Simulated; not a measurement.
**Mn3Al: a frozen normal mode**

The task, for Mn3Al: trace the energy along mode 10.

Method: DFT PBEsol, scalar-relativistic, plane waves, PAW.

3 further runs of the same task are left out: 1 that didn't finish, 2 set aside as unsound or not needed.

## 1. The system as given

Symmetry: Fm-3m, No. 225, cubic system. Conventional cell: a = 5.683 Å, b = 5.683 Å, c = 5.683 Å, α = 90.00°, β = 90.00°, γ = 90.00°. Mn (site symmetry -43m) has 4 Al at 2.46 Å and 4 Mn at 2.46 Å as nearest neighbours. Mn (site symmetry m-3m) has 8 Mn at 2.46 Å as nearest neighbours. Around Al (site symmetry m-3m) lie 8 Mn at 2.46 Å.

Structure file:

```cif
data_structure
_symmetry_space_group_name_H-M 'P 1'
_symmetry_Int_Tables_number 1
_cell_length_a 4.0188
_cell_length_b 4.0188
_cell_length_c 4.0188
_cell_angle_alpha 60.000
_cell_angle_beta 60.000
_cell_angle_gamma 60.000
_cell_volume 45.90
loop_
_atom_site_label
_atom_site_type_symbol
_atom_site_fract_x
_atom_site_fract_y
_atom_site_fract_z
_atom_site_occupancy
Mn1 Mn 0.75000 0.75000 0.75000 1
Mn2 Mn 0.25000 0.25000 0.25000 1
Mn3 Mn 0.00000 0.00000 0.00000 1
Al1 Al 0.50000 0.50000 0.50000 1
```

It goes back to an entry of the Materials Project, which need not be the stable form.

It is the result of an earlier relaxation at this level (volume 11.47 Å³/atom; gap on the mesh: none (metal), site moments up to 2.2 μB).

## 2. The reference cell

The reference gives a free energy of -12131.2637 eV, pressure 0.03 GPa, largest force 0.000 eV/Å and gap on the mesh none (metal). It was computed beforehand with the settings of the runs below.

## 3. Setting up a frozen normal mode

Mode 10 of the phonon run on this cell, counted from the lowest, is frozen in: each atom moves by x times its row below, so x is the largest displacement.

```
atom      ux     uy     uz
 Mn1  -0.234  0.000  0.000
 Mn2  -0.234  0.000  0.000
 Mn3  -0.024  0.000  0.000
 Al4   1.000  0.000  0.000
```

## 4. At x = -0.300 Å

input.yaml reads:

```yaml
crystal:
  lattice:
    - [0.0, 2.8417074308, 2.8417074308]
    - [2.8417074308, 0.0, 2.8417074308]
    - [2.8417074308, 2.8417074308, 0.0]
  atoms:
    - { symbol: Mn, position: [0.7376734945, 0.7623265055, 0.7623265055], spin: -1.18 }
    - { symbol: Mn, position: [0.2376734945, 0.2623265055, 0.2623265055], spin: -1.18 }
    - { symbol: Mn, position: [-0.0012711922, 0.0012711922, 0.0012711922], spin: 2.4 }
    - { symbol: Al, position: [0.5527851665, 0.4472148335, 0.4472148335] }
basis:
  ecutwfc: 420
kpoints:
  mp_grid: { grid: [14, 14, 14] }
hamiltonian:
  xc: pbesol
scf:
  occupations: { method: gaussian, width: 0.15 }
output:
  forces: true
  stress: true
  eigenvalues: true
  populations: true
magnetization:
  spin_polarized: true
```

The run is started by

```console
> dft run input.yaml --threads 2 --pin off --max-ram 5120MiB --backend cpu --events-out ev --progress --plain --runs-dir out
```

Output (excerpt; [...] marks lines left out):

```text
Warning: RAYON_NUM_THREADS=2 ignored (pool sized by the plan → 2); use --threads N
[...]
Pseudopotentials: kind: paw
Pseudopotential: Mn, paw, valence charge 15, recommended cutoff 420 eV (normal), Mn.paw
Pseudopotential: Al, paw, valence charge 3, recommended cutoff 420 eV (normal), Al.paw
Functional definition: PBEsol
[...]
Crystal: 4 atoms, lattice volume = 45.895 Å³
Basis set: ecut = 420 eV, 893 PW (Γ), exchange–correlation on 54×54×54 points (8 copies of the dense FFT grid, shifted against one another)
Bands: 32, of which v1, the nominal top of the filled ones, is band 24 counted from 1 (23 counted from 0)
Symmetry: 8 space group operations
Space group: I4mm (ITA 107), of the structure as read, at distance tolerance 3.6e-5 Å
Magnetic group: BNS 107.227 (UNI 887), of the structure as read, at distance tolerance 3.6e-5 Å
k-points: 244 of 2744 (time reversal used)
[...]
Starting moments: Σ|m| = 4.76 μB on 3 of 4 sites
[...]
SCF iter   1: F=—  HF=-12131.877336 eV  |F-HF|=—  |Δ(HF+E_count)|=         —  Δρ=1.11e-1 (↑1.11e-1 ↓1.02e-1)  dr2=7.06e0  dr2_m=2.54e0  M=-0.002 μB ∫|m|=2.240 μB  β_m=0.30  ethr=3.10e-3  ⟨swp⟩=4.6  Hψ=52933  notcnv=0
[...]
spin=Collinear: Kerker preconditioning applied to the charge; magnetization (m = ρ↑ − ρ↓) channel mixes plain (no charge-response kernel on spin).
[...]
SCF iter  14: F=-12130.485492 eV  HF=-12130.485492 eV  |F-HF|=1.55e-9  |Δ(HF+E_count)|=  6.62e-10  Δρ=8.82e-7 (↑8.82e-7 ↓7.91e-7)  dr2=1.57e-9  dr2_m=3.61e-12  M=0.008 μB ∫|m|=4.576 μB  ethr=1.33e-11  ⟨swp⟩=7.0  Hψ=54183  notcnv=0
[...]
SCF converged after 14 iterations
Magnetization: 0.0077 μB (24.0038 up, 23.9962 down)
Absolute magnetization: 4.5760 μB (∫|ρ↑−ρ↓|, with the PAW one-centre terms)
Spin contamination: 1.6404 ħ² per cell (⟨S²⟩ above its minimum at these occupations)
Per-site moments (μB) at R_I (Å): [(-1.016041274019723, 0.9353681991281937), (-1.0160412740197236, 0.9353681991281937), (2.1371264360091202, 1.0004187004031113), (0.0008757532515067066, 0.9353681991281937)]
Free energy (F): -12130.485492 eV
[...]
E sigma→0 (E₀):  -12130.461134 eV
Entropy (-TS):   -0.048716 eV (-12.179 meV/atom)
Fermi energy:    16.905486 eV
[...]
--- Forces (eV/Å), atoms counted from 1 ---
  atom   1  Mn    -1.88222092    -0.00000000     0.00000000
  atom   2  Mn    -1.88222092    -0.00000000    -0.00000000
  atom   3  Mn    -0.46159029    -0.00000000     0.00000000
  atom   4  Al     4.22602988     0.00000000     0.00000000
[...]
--- Stress (GPa, compression-positive) ---
        2.366530      -0.000000       0.000000
       -0.000000       8.020880       0.000000
        0.000000       0.000000       8.020880
  P = ⅓ Tr σ = 6.1361 GPa (61.361 kbar)
--- Band table (eV; the first three rows and the last of 488) ---
[...]
--- Löwdin populations: 4 sites ---
  site symbol       q [e]    m [muB]
     0     Mn     14.6900    -1.1594
     1     Mn     14.6900    -1.1594
     2     Mn     14.4805     2.3178
     3     Al      3.6552     0.0094
  spilling = 0.010090 (of n_electrons = 48.000000)
```

Run time: 79 s. Hardware: 2 threads of Arm Neoverse V1, shared host; peak memory 0.89 GiB.

Site by site:

```csv
atom,moment in the atom's sphere (μB),Löwdin electrons
Mn1,-1.02,14.69
Mn2,-1.02,14.69
Mn3,2.14,14.48
Al4,0.00,3.66
```

The Löwdin counts miss 0.48 of the 48 electrons, which the atomic orbitals do not span, so they are no charges.

## 5. Changing settings: mp_grid.grid [7, 7, 7], hubbard.sites [{species: Mn, l: d, u_eff: 2.0}], hubbard.double_counting fll

Changes to input.yaml since step 4:

```diff
@@ -13,5 +13,6 @@
 kpoints:
-  mp_grid: { grid: [14, 14, 14] }
+  mp_grid: { grid: [7, 7, 7] }
 hamiltonian:
   xc: pbesol
+  hubbard: { sites: [{ species: Mn, l: d, u_eff: 2.0 }], double_counting: fll }
 scf:
@@ -20,5 +21,4 @@
   forces: true
+  eigenvalues: true
   stress: true
-  eigenvalues: true
-  populations: true
 magnetization:
```

The run is started by

```console
> dft run input.yaml --threads 2 --pin off --max-ram 5120MiB --backend cpu --events-out ev --progress --plain --runs-dir out
```

Output:

```text
Warning: RAYON_NUM_THREADS=2 ignored (pool sized by the plan → 2); use --threads N
Mn: projections on atomic orbitals take those of the free atom [Ne] 3s2 3p6 3d5 4s2, of charge +0.00 (hamiltonian.pseudopotentials.projection_atoms); the dataset's partial waves leave at most 9.0e-7 of an orbital's norm unspanned inside its sphere
Al: projections on atomic orbitals take those of the free atom [Ne] 3s2 3p1, of charge +0.00 (hamiltonian.pseudopotentials.projection_atoms); the dataset's partial waves leave at most 3.3e-8 of an orbital's norm unspanned inside its sphere
Engine: dft, aarch64-unknown-linux-gnu
[... 4 set-up lines as earlier in the session ...]
  exchange = pbesol_x
  correlation = pbesol_c
Crystal: 4 atoms, lattice volume = 45.895 Å³
Basis set: ecut = 420 eV, 893 PW (Γ), exchange–correlation on 54×54×54 points (8 copies of the dense FFT grid, shifted against one another)
Bands: 32, of which v1, the nominal top of the filled ones, is band 24 counted from 1 (23 counted from 0)
[... 2 set-up lines as earlier in the session ...]
Magnetic group: BNS 107.227 (UNI 887), of the structure as read, at distance tolerance 3.6e-5 Å
k-points: 40 of 343 (time reversal used)
Non-local potential: Mn, projectors of the file, l = 0: 3, l = 1: 2, l = 2: 3, l = 3: 1
Non-local potential: Al, projectors of the file, l = 0: 2, l = 1: 2, l = 2: 1
PAW form: soft (Blöchl's): semilocal exchange-correlation on the pseudo side does not see the compensation charge
PAW frozen core: Mn, regenerated for the run's functional, and the local potential with it (the file was generated under x = pbe(κ = 0.804, μ = 0.2195149727645171), c = pbe(β = 0.06672455060314922))
PAW frozen core: Al, regenerated for the run's functional, and the local potential with it (the file was generated under x = pbe(κ = 0.804, μ = 0.2195149727645171), c = pbe(β = 0.06672455060314922))
PAW one-centre angular grid: Mn, 590 points (default); XC on 64 Gauss nodes
PAW one-centre angular grid: Al, 110 points (default); XC on 64 Gauss nodes
Initial density: superposition of atomic densities (chi_scale 0.1, normalization cell)
Starting moments: Σ|m| = 4.76 μB on 3 of 4 sites
Initial wavefunctions: pseudopotential atomic-orbital guess
Functional: x = pbesol(κ = 0.804, μ = 0.12345679012345678), c = pbesol(β = 0.046)
SCF iter   1: F=—  HF=-12124.630427 eV  |F-HF|=—  |Δ(HF+E_count)|=         —  Δρ=6.26e-2 (↑5.30e-2 ↓6.26e-2)  dr2=4.52e0  dr2_m=1.86e-1  M=-0.003 μB ∫|m|=5.112 μB  β_m=1.00  ethr=3.10e-3  ⟨swp⟩=4.6  Hψ=8671  notcnv=0
preconditioner: auto → Kerker (q_TF=auto, 2.749 Å⁻¹)  [metal: Δε(μ)=0.028 eV  Ē_g=5.372 eV  σ=0.150 eV  W_gap=0.11  n_scr=14 (ndim 8)  ℏωp=26.9 eV  f_vac=0.000  D(μ)=3.69/eV (n_scr^D=50)]
spin=Collinear: Kerker preconditioning applied to the charge; magnetization (m = ρ↑ − ρ↓) channel mixes plain (no charge-response kernel on spin).
SCF iter   2: F=—  HF=-12124.522257 eV  |F-HF|=—  |Δ(HF+E_count)|=   1.08e-1  Δρ=6.07e-2 (↑6.07e-2 ↓2.60e-2)  dr2=2.25e0  dr2_m=3.76e-1  M=0.001 μB ∫|m|=5.857 μB  β_m=1.00  ethr=3.10e-3  ⟨swp⟩=2.5  Hψ=4966  notcnv=0  defer=98
SCF iter   3: F=—  HF=-12124.500382 eV  |F-HF|=—  |Δ(HF+E_count)|=   2.19e-2  Δρ=2.63e-2 (↑1.51e-2 ↓2.63e-2)  dr2=7.16e-1  dr2_m=5.32e-2  M=-0.006 μB ∫|m|=6.185 μB  β_m=1.00  ethr=3.10e-3  ⟨swp⟩=2.4  Hψ=3522  notcnv=0  defer=98
SCF iter   4: F=—  HF=-12124.612063 eV  |F-HF|=—  |Δ(HF+E_count)|=   1.12e-1  Δρ=1.51e-2 (↑1.27e-2 ↓1.51e-2)  dr2=2.32e-1  dr2_m=4.38e-2  M=-0.005 μB ∫|m|=6.454 μB  β_m=1.00  ethr=1.49e-3  ⟨swp⟩=2.0  Hψ=3660  notcnv=0  defer=105
SCF iter   5: F=—  HF=-12124.681287 eV  |F-HF|=—  |Δ(HF+E_count)|=   6.92e-2  Δρ=1.32e-2 (↑1.32e-2 ↓4.18e-3)  dr2=8.82e-2  dr2_m=1.53e-2  M=-0.003 μB ∫|m|=6.614 μB  β_m=1.00  ethr=4.84e-4  ⟨swp⟩=2.0  Hψ=3968  notcnv=0  defer=105
SCF iter   6: F=—  HF=-12124.793691 eV  |F-HF|=—  |Δ(HF+E_count)|=   1.12e-1  Δρ=6.98e-3 (↑6.76e-3 ↓6.98e-3)  dr2=1.25e-2  dr2_m=1.49e-2  M=-0.008 μB ∫|m|=6.771 μB  β_m=1.00  ethr=1.84e-4  ⟨swp⟩=2.0  Hψ=3509  notcnv=0  defer=105
SCF iter   7: F=—  HF=-12124.869014 eV  |F-HF|=—  |Δ(HF+E_count)|=   7.53e-2  Δρ=4.73e-3 (↑3.74e-3 ↓4.73e-3)  dr2=2.59e-3  dr2_m=6.55e-3  M=-0.011 μB ∫|m|=6.889 μB  β_m=1.00  ethr=2.60e-5  ⟨swp⟩=2.2  Hψ=4196  notcnv=0  defer=104
SCF iter   8: F=—  HF=-12124.927920 eV  |F-HF|=—  |Δ(HF+E_count)|=   5.89e-2  Δρ=3.82e-3 (↑3.55e-3 ↓3.82e-3)  dr2=1.69e-3  dr2_m=4.90e-3  M=-0.016 μB ∫|m|=6.986 μB  β_m=0.30  ethr=5.39e-6  ⟨swp⟩=2.2  Hψ=3994  notcnv=0  defer=104
Mixer restart at iter 8: flushing history
spin-set hold released at iteration 8 (site moments contracting): the magnetisation degrees of freedom join the quasi-Newton model from the next iteration; the mixer history was flushed
SCF iter   9: F=—  HF=-12124.975686 eV  |F-HF|=—  |Δ(HF+E_count)|=   4.78e-2  Δρ=5.38e-3 (↑5.38e-3 ↓4.72e-3)  dr2=1.32e-3  dr2_m=9.91e-3  M=-0.021 μB ∫|m|=7.055 μB  β_m=0.44  ethr=3.52e-6  ⟨swp⟩=2.0  Hψ=4297  notcnv=0  defer=104
SCF iter  10: F=—  HF=-12125.049382 eV  |F-HF|=—  |Δ(HF+E_count)|=   7.37e-2  Δρ=8.41e-3 (↑2.85e-3 ↓8.41e-3)  dr2=2.04e-2  dr2_m=1.19e-2  M=-0.053 μB ∫|m|=7.301 μB  β_m=0.70  ethr=2.75e-6  ⟨swp⟩=2.5  Hψ=4942  notcnv=0  defer=106
SCF iter  11: F=—  HF=-12125.063954 eV  |F-HF|=—  |Δ(HF+E_count)|=   1.46e-2  Δρ=7.87e-3 (↑7.87e-3 ↓3.60e-3)  dr2=5.23e-2  dr2_m=2.32e-3  M=-0.067 μB ∫|m|=7.436 μB  β_m=0.63  ethr=2.75e-6  ⟨swp⟩=2.4  Hψ=5408  notcnv=0  defer=112
SCF iter  12: F=—  HF=-12125.060713 eV  |F-HF|=—  |Δ(HF+E_count)|=   3.24e-3  Δρ=2.36e-3 (↑2.36e-3 ↓7.39e-4)  dr2=2.03e-3  dr2_m=6.93e-4  M=-0.082 μB ∫|m|=7.484 μB  β_m=0.81  ethr=2.75e-6  ⟨swp⟩=2.0  Hψ=4991  notcnv=0  defer=112
SCF iter  13: F=—  HF=-12125.061117 eV  |F-HF|=—  |Δ(HF+E_count)|=   4.04e-4  Δρ=9.04e-4 (↑9.04e-4 ↓2.82e-4)  dr2=3.83e-4  dr2_m=6.16e-5  M=-0.093 μB ∫|m|=7.523 μB  β_m=0.75  ethr=2.75e-6  ⟨swp⟩=2.0  Hψ=3953  notcnv=0  defer=112
SCF iter  14: F=—  HF=-12125.061084 eV  |F-HF|=—  |Δ(HF+E_count)|=   3.29e-5  Δρ=3.71e-4 (↑2.00e-4 ↓3.71e-4)  dr2=2.03e-5  dr2_m=3.15e-5  M=-0.096 μB ∫|m|=7.533 μB  β_m=0.88  ethr=7.99e-7  ⟨swp⟩=2.2  Hψ=3819  notcnv=0  defer=112
SCF iter  15: F=—  HF=-12125.061124 eV  |F-HF|=—  |Δ(HF+E_count)|=   3.96e-5  Δρ=1.75e-4 (↑1.25e-4 ↓1.75e-4)  dr2=2.36e-5  dr2_m=3.98e-6  M=-0.099 μB ∫|m|=7.541 μB  β_m=0.94  ethr=4.23e-8  ⟨swp⟩=2.2  Hψ=3957  notcnv=0  defer=112
SCF iter  16: F=—  HF=-12125.061127 eV  |F-HF|=—  |Δ(HF+E_count)|=   3.44e-6  Δρ=4.10e-5 (↑4.10e-5 ↓2.68e-5)  dr2=1.68e-6  dr2_m=1.01e-7  M=-0.100 μB ∫|m|=7.543 μB  β_m=0.97  ethr=4.23e-8  ⟨swp⟩=2.4  Hψ=3422  notcnv=0  defer=112
iter 17 met the thresholds in force, and the SCF goes on: an eigenvalue changes by 1.44 meV, over its tolerance of 0.50 meV (output.eigenvalues, Limitations)
SCF iter  17: F=-12125.061128 eV  HF=-12125.061128 eV  |F-HF|=4.42e-8  |Δ(HF+E_count)|=   3.14e-7  Δρ=1.18e-5 (↑1.18e-5 ↓5.78e-6)  dr2=6.23e-8  dr2_m=1.64e-8  M=-0.100 μB ∫|m|=7.543 μB  β_m=0.98  ethr=2.08e-10  ⟨swp⟩=8.2  Hψ=10811  notcnv=0
SCF iter  18: F=-12125.061127 eV  HF=-12125.061128 eV  |F-HF|=1.51e-7  |Δ(HF+E_count)|=   7.28e-8  Δρ=1.13e-5 (↑9.29e-6 ↓1.13e-5)  dr2=1.66e-7  dr2_m=6.02e-9  M=-0.100 μB ∫|m|=7.543 μB  β_m=0.99  ethr=1.30e-10  ⟨swp⟩=2.0  Hψ=4260  notcnv=0
SCF iter  19: F=-12125.061128 eV  HF=-12125.061128 eV  |F-HF|=2.29e-10  |Δ(HF+E_count)|=   2.30e-9  Δρ=3.53e-6 (↑3.53e-6 ↓1.17e-6)  dr2=2.96e-9  dr2_m=1.67e-9  M=-0.100 μB ∫|m|=7.543 μB  ethr=1.30e-10  ⟨swp⟩=2.2  Hψ=7770  notcnv=0
SCF 1 converged in 19 iterations: F = -12125.061128 eV  dr2 = 2.96e-9
SCF converged after 19 iterations
an eigenvalue changed by more than its tolerance at an iteration that met the thresholds in force, so the SCF went on 1 time: the last check found none over its tolerance
Magnetization: -0.1000 μB (23.9500 up, 24.0500 down)
Absolute magnetization: 7.5443 μB (∫|ρ↑−ρ↓|, with the PAW one-centre terms)
Spin contamination: 3.4471 ħ² per cell (⟨S²⟩ above its minimum at these occupations)
Per-site moments (μB) at R_I (Å): [(-1.7468381978570056, 0.9353681991281937), (-1.746838197857008, 0.9353681991281937), (3.4031559600862846, 1.0004187004031113), (0.030645728973026153, 0.9353681991281937)]
Free energy (F): -12125.061128 eV
Harris-Foulkes:  -12125.061128 eV  (|F-HF|=2.29e-10)
Internal energy: -12125.043616 eV  (E = F + TS)
E sigma→0 (E₀):  -12125.052372 eV
Entropy (-TS):   -0.017512 eV (-4.378 meV/atom)
Fermi energy:    17.319099 eV
--- Per-component energies (eV) ---
  E_band       = -583.434414
  E_kinetic    = 953.209006
  E_local      = -5840.567604  (includes V_loc(G=0)·N_el)
  E_nonlocal   = 742.624552
  E_hartree    = 2470.172718
  E_xc         = -385.072318
  E_vxc        = -473.617707  (∫ρ·V_xc dr)
  E_hubbard    = 4.762843  (on-site DFT+U / exact-exchange correction)
  E_vhub       = -8.244031  (the Hubbard potential's part of the band-sum identity)
  E_paw        = -4267.037771  (= ΣΔE_a)
  E_vpaw       = -897.186849  (= ΣTr[D̂ρ^β])
  E_aug_tail   = -0.000031  (compensation charges beyond the density's cutoff)
  E_ewald      = -5803.663100
  E_core_change = 0.528090  (= ΣΔE_core)
  E_smearing   = -0.017512  (= −TS)
  E_closure    = 0.000000  (closes the sum)
  Σ components = -12125.061128   (vs F -12125.061128, Δ=0.00e0)
--- Forces (eV/Å), atoms counted from 1 ---
  atom   1  Mn    -1.94881441    -0.00000000     0.00000000
  atom   2  Mn    -1.94881441    -0.00000000    -0.00000000
  atom   3  Mn    -0.30436098    -0.00000000     0.00000000
  atom   4  Al     4.20200110     0.00000000     0.00000000
  max |Σ_I F_I| component: 1.13e-5 eV/Å
--- Stress (GPa, compression-positive) ---
       18.225439      -0.000000       0.000000
       -0.000000      26.132086      -0.000000
        0.000000      -0.000000      26.132086
  P = ⅓ Tr σ = 23.4965 GPa (234.965 kbar)
--- Band table (eV; the first three rows and the last of 80) ---
  k-point 0 ↑: bands = ["-63.6652", "-60.4541", "-60.4254", "-32.5789", "-32.5410", "-32.5410", "-29.4645", "-29.4645", "-29.4219", "-29.3264", "-29.3264", "-29.3160", "7.3030", "12.2460", "12.4178", "13.2219", "13.2219", "13.2774", "14.5925", "14.8230", "14.8230", "16.6097", "16.6795", "18.3133", "18.8909", "18.9270", "19.0370", "19.0370", "22.8884", "22.8884", "23.0580", "23.4988"]
  k-point 1 ↑: bands = ["-63.6647", "-60.4529", "-60.4275", "-32.5796", "-32.5418", "-32.5414", "-29.4601", "-29.4591", "-29.4155", "-29.3325", "-29.3301", "-29.3217", "7.6083", "12.2651", "12.4272", "13.1783", "13.2386", "13.2787", "14.3961", "14.8818", "15.0154", "16.5995", "16.6657", "18.0436", "18.5320", "18.6809", "18.9367", "19.0549", "21.5451", "22.8634", "22.9872", "23.3447"]
  k-point 2 ↑: bands = ["-63.6637", "-60.4494", "-60.4324", "-32.5809", "-32.5435", "-32.5422", "-29.4492", "-29.4479", "-29.3992", "-29.3466", "-29.3393", "-29.3354", "8.4825", "12.2847", "12.4490", "12.8768", "13.3047", "13.3062", "13.7178", "15.2887", "15.4558", "16.6304", "16.6904", "17.5058", "17.9792", "18.1554", "18.6445", "18.7632", "19.6441", "22.7778", "22.8277", "23.4156"]
  k-point 39 ↓: bands = ["-62.4062", "-62.4047", "-59.8950", "-31.5222", "-31.4012", "-31.3593", "-31.3302", "-31.2291", "-31.1047", "-28.8702", "-28.8197", "-28.8148", "10.7202", "12.1830", "12.2694", "12.8920", "14.1161", "14.4344", "14.5870", "14.7063", "14.7491", "14.9660", "15.0897", "15.5220", "17.8401", "17.9536", "18.6844", "18.8889", "19.2554", "19.3176", "19.7673", "23.9514"]
Occupation matrices written to <dir>
```

It took 17 s on 2 threads of Arm Neoverse V1, shared host; peak memory 0.48 GiB.

```csv
run,ending,energy change,pressure (GPa),gap (eV),abs. moment (μB),force (eV/Å),cycles,time
step 4,converged,0,6.1,0.00,4.58,4.23,14,79 s
variant,converged,+1.36 eV/atom (U changed: no physical gain or loss),23.5,0.00,7.54,4.20,19,17 s
```

Changing the k-point mesh and Hubbard U moves the energy by +1.36 eV/atom, and the pressure goes from 6.1 to 23.5 GPa, the absolute moment goes from 4.58 to 7.54 μB and the largest force goes from 4.23 to 4.20 eV/Å. The U term adds an energy of its own, so the shift says nothing about which run is better. Cost: 19 SCF cycles against 14, 17 s against 79 s.

(Part 1 of 2 ends here.)
